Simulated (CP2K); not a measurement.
Set up this calculation in CP2K 2026.2, as the native input.

```
Task                                : single point
Functional                          : PBEsol
Potentials or basis                 : POTENTIAL_UZH Os GTH-PBE-q16, Al GTH-PBE-q3; TZVP-MOLOPT-PBE-GTH basis
Density cutoff                      : 6123 eV
k mesh                              : 9 × 9 × 9
Occupations                         : gaussian, width 0.02 eV
Spin                                : no spin polarisation
SCF solver                          : diagonalisation with k points
Quickstep method                    : GPW
EPS_DEFAULT                         : 1.0E-10
EPS_SCF                             : 1.0E-6
MAX_SCF                             : 100
SCF_GUESS                           : ATOMIC
k points reduced by the point group : yes
Mesh centred on Gamma               : yes
CHOLESKY                            : OFF
EPS_EIGVAL                          : 1.0E-7
MIXING METHOD                       : BROYDEN_MIXING
MIXING ALPHA                        : 0.4
NBUFFER                             : 8
NGRIDS                              : 4
Basis sets                          : Os TZVP-MOLOPT-PBE-GTH-q16, Al TZVP-MOLOPT-PBE-GTH-q3
Potentials                          : Os GTH-PBE-q16 of POTENTIAL_UZH, Al GTH-PBE-q3 of POTENTIAL_UZH
ADDED_MOS                           : [13]
REL_CUTOFF (Ry)                     : 60 Ry
MIXING BETA (1/bohr)                : 1.5 1/bohr
CUTOFF of the grids                 : 450 Ry
```

Crystal: AlOs.

```
Os Al
1.0
     2.99791    0.00000    0.00000
     0.00000    2.99791    0.00000
     0.00000    0.00000    2.99791
Os Al
1 1
Direct
  0.50000 0.50000 0.50000
  0.00000 0.00000 0.00000
```

The cell comes from a database or a generator and needn't be the stable form of this composition.

These files were run (other wordings do the same):

alos_scf.inp

```
&GLOBAL
  PROJECT alos_scf
  RUN_TYPE ENERGY_FORCE
  PRINT_LEVEL LOW
&END GLOBAL
&FORCE_EVAL
  METHOD QS
  STRESS_TENSOR ANALYTICAL
  &DFT
    BASIS_SET_FILE_NAME BASIS_MOLOPT_UZH
    POTENTIAL_FILE_NAME POTENTIAL_UZH
    &MGRID
      CUTOFF 450
      REL_CUTOFF 60
      NGRIDS 4
    &END MGRID
    &QS
      METHOD GPW
      EPS_DEFAULT 1.0E-10
    &END QS
    &KPOINTS
      SCHEME MONKHORST-PACK 9 9 9
      GAMMA_CENTERED T
      SYMMETRY T
      SYMMETRY_BACKEND SPGLIB
    &END KPOINTS
    &SCF
      SCF_GUESS ATOMIC
      EPS_SCF 1.0E-6
      MAX_SCF 100
      ADDED_MOS 13
      CHOLESKY OFF
      EPS_EIGVAL 1.0E-7
      &DIAGONALIZATION ON
        ALGORITHM STANDARD
      &END DIAGONALIZATION
      &MIXING ON
        METHOD BROYDEN_MIXING
        ALPHA 0.4
        BETA 1.5
        NBUFFER 8
      &END MIXING
      &SMEAR ON
        METHOD GAUSSIAN
        SIGMA [eV] 0.02
      &END SMEAR
    &END SCF
    &XC
      &XC_FUNCTIONAL
        &GGA_X_PBE_SOL
        &END GGA_X_PBE_SOL
        &GGA_C_PBE_SOL
        &END GGA_C_PBE_SOL
      &END XC_FUNCTIONAL
    &END XC
    &PRINT
      &KPOINTS ON
      &END KPOINTS
      &MULLIKEN ON
      &END MULLIKEN
      &MO ON
        ENERGIES T
        OCCUPATION_NUMBERS T
        &EACH
          QS_SCF 0
        &END EACH
        ADD_LAST NUMERIC
      &END MO
      &LOWDIN ON
      &END LOWDIN
      &HIRSHFELD ON
        SHAPE_FUNCTION DENSITY
      &END HIRSHFELD
    &END PRINT
  &END DFT
  &SUBSYS
    &CELL
      ABC 2.9979119800 2.9979119800 2.9979119800
      ALPHA_BETA_GAMMA 90.0000000000 90.0000000000 90.0000000000
      PERIODIC XYZ
    &END CELL
    &COORD
      SCALED
      Os  0.5000000000 0.5000000000 0.5000000000
      Al  0.0000000000 0.0000000000 0.0000000000
    &END COORD
    &KIND Os
      BASIS_SET TZVP-MOLOPT-PBE-GTH-q16
      POTENTIAL GTH-PBE-q16
    &END KIND
    &KIND Al
      BASIS_SET TZVP-MOLOPT-PBE-GTH-q3
      POTENTIAL GTH-PBE-q3
    &END KIND
    &PRINT
      &ATOMIC_COORDINATES ON
      &END ATOMIC_COORDINATES
      &CELL ON
      &END CELL
    &END PRINT
  &END SUBSYS
  &PRINT
    &FORCES ON
    &END FORCES
    &STRESS_TENSOR ON
    &END STRESS_TENSOR
  &END PRINT
&END FORCE_EVAL
```

Potentials or basis: POTENTIAL_UZH Os GTH-PBE-q16, Al GTH-PBE-q3; TZVP-MOLOPT-PBE-GTH basis.

Launch:

```console
$ OMP_NUM_THREADS=1 cp2k.psmp -i alos_scf.inp -o alos_scf.out
```

It gave:

- Pressure: 0.3 GPa
- Band gap on the k mesh: none (metal or under the smearing width)
- Mulliken charges: Os -0.26; Al +0.26 e
- Hirshfeld charges: Os -0.04; Al +0.04 e

Caveat: Mulliken charges move with the basis; the potentials were made for another functional, which shifts forces and pressure; the basis of atomic orbitals isn't converged, which shifts pressures, moduli and gaps.

Run time: 59 s on 1 thread of Arm Neoverse V2 (shared host), peak memory 0.3 GiB.
